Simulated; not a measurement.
# I³⁺ in [Kr] 4d10 5s2 5p2: an all-electron calculation

Wanted: eigenvalues, radial structure and energy terms of the iodine ion I3+.

Program: a radial shooting solver on a logarithmic mesh, Libxc functionals. Level of theory: scalar-relativistic Kohn-Sham, OLYP, spin-polarised, spherical densities, point nucleus; open shells are filled with parallel spins first. These are calculated values, not measurements, unless marked.

## Step 1: The system

| Property | Result |
| --- | --- |
| element | iodine (Z = 53) |
| charge | +3 |
| electrons | 50 |
| configuration | [Kr] 4d10 5s2 5p2 |

Outer shells as boxes (Hund's rule):

I³⁺
```
[Kr] core
4d [↑↓][↑↓][↑↓][↑↓][↑↓]
5s [↑↓]
5p [↑ ][↑ ][  ]
```

## Step 2: The calculation

The run's settings:

```text
Z 53
configuration [Kr] 4d10 5s2 5p2 6s0 4f0
relativity scalar-relativistic
functional optx,lyp
spin polarised
nucleus point
c 137.035999084
```

**Question.** What will this run give?

As calculated:

| quantity | value |
| --- | --- |
| total energy | -7116.97166 hartree |
| exchange-correlation share of it | 2.57 % |
| −T/E | 1.0497 |
| highest occupied level | 5p up, -35.119 eV |
| most extended occupied level | 5p up, <r> = 2.10 bohr |
| radius at density 0.001 e/bohr³ | 3.64 bohr |
| maxima of the radial density | 4 |
| ionisation energy, NIST | 40.36 (exp.) eV |

**Reading.** 5 principal shells are occupied and 4 maxima appear in the radial density; where shells overlap, one shows as a shoulder or not at all. Relativity lifts −T/E to 1.050. The top level binds by 35.119 eV, 87 % of the NIST ionisation energy of 40.36 eV; the potential of a semilocal functional falls off too fast, so its top eigenvalue is too shallow. Open shells are spherical and high-spin; term and fine-structure splittings are not resolved. Spin-orbit splitting is averaged out at the scalar-relativistic level.

**Sources of the measured values.**

NIST reports: ionisation energy of I³⁺ 40.357 ± 0.025 eV.

Run time: the run behind this needed 0.27 s of wall time on one thread (processor not recorded).
